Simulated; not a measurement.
# ReBPt: one candidate of a structure search

The task: take a trial cell of ReBPt to zero force and stress.

Program: an electronic-structure code. Level of theory: DFT PBE, scalar-relativistic, plane waves, PAW. These are calculated values, not measurements.

1 further run of the same task is left out (for a known fault of the program).

### 1 The system as given

It takes space group P4/mmm (No. 123, tetragonal). Conventional cell: a = 3.326 Å, b = 3.326 Å, c = 3.388 Å, α = 90.00°, β = 90.00°, γ = 90.00°. Re (site symmetry 4/mmm) has 2 Pt at 1.69 Å and 4 B at 2.35 Å as nearest neighbours. Around B (site symmetry 4/mmm) lie 4 Re at 2.35 Å. Pt (site symmetry 4/mmm) has 2 Re at 1.69 Å as nearest neighbours.

As a file:

```
Re B Pt
1.0
     3.32588    0.00000    0.00000
     0.00000    3.32588    0.00000
     0.00000    0.00000    3.38755
Re B Pt
1 1 1
Direct
  0.50000 0.50000 0.00000
  0.00000 0.00000 0.00000
  0.50000 0.50000 0.50000
```

Recipe of the guess: species swapped into a database cell of DyCoC (P4/mmm, No. 123), with B on the Dy sites, Pt on the Co sites and Re on the C sites. The dimensions are guesses.

### 2 A first look at the guess

File input.yaml:

```yaml
crystal:
  lattice:
    - [3.32587822, 0.0, 0.0]
    - [0.0, 3.32587822, 0.0]
    - [0.0, 0.0, 3.38754747]
  atoms:
    - { symbol: Re, position: [0.5, 0.5, 0.0] }
    - { symbol: B, position: [0.0, 0.0, 0.0] }
    - { symbol: Pt, position: [0.5, 0.5, 0.5] }
basis:
  ecutwfc: 420
kpoints:
  mp_grid: { grid: [6, 6, 6] }
hamiltonian:
  xc: pbe
scf:
  occupations: { method: gaussian, width: 0.1 }
  lower_state_search: "off"
output:
  forces: true
  stress: true
  eigenvalues: true
```

The run is started by

```sh
$ dft run input.yaml --threads 1 --pin off --max-ram 2560MiB --backend cpu --events-out ev --progress --plain --runs-dir out
```

The log of the run (excerpt; [...] marks lines left out):

```text
[...]
SCF converged after 7 iterations
Free energy (F): -23514.006460 eV
[...]
E sigma→0 (E₀):  -23513.999447 eV
Entropy (-TS):   -0.014025 eV (-4.675 meV/atom)
Fermi energy:    21.734105 eV
[...]
--- Forces (eV/Å), atoms counted from 1 ---
  atom   1  Re     0.00000000    -0.00000000    -0.00000000
  atom   2  B     -0.00000000     0.00000000     0.00000000
  atom   3  Pt     0.00000000    -0.00000000    -0.00000000
[...]
--- Stress (GPa, compression-positive) ---
       -2.451521      -0.000000       0.000000
       -0.000000      -2.451521       0.000000
        0.000000       0.000000    1016.537769
  P = ⅓ Tr σ = 337.2116 GPa (3372.116 kbar)
--- Band table (eV; the first three rows and the last of 40) ---
  k-point 0: bands = ["-81.0162", "-60.1463", "-41.5633", "-34.3347", "-34.3347", "-21.2957", "-21.2957", "-18.9648", "6.8206", "7.8672", "7.8672", "10.4971", "13.1856", "15.3249", "20.1300", "20.5080", "21.2608", "21.6865", "21.6865", "22.1460", "27.6230", "30.6811"]
[...]
```

Run time: 2 s. Hardware: 1 thread of Arm Neoverse V1, shared host; peak memory 0.32 GiB.

The probe gives pressure 337.2 GPa, largest force 0.00 eV/Å, gap on this mesh none (metal). A guess like this is first relaxed loosely on the coarse mesh.

(Part 1 of 3 ends here.)
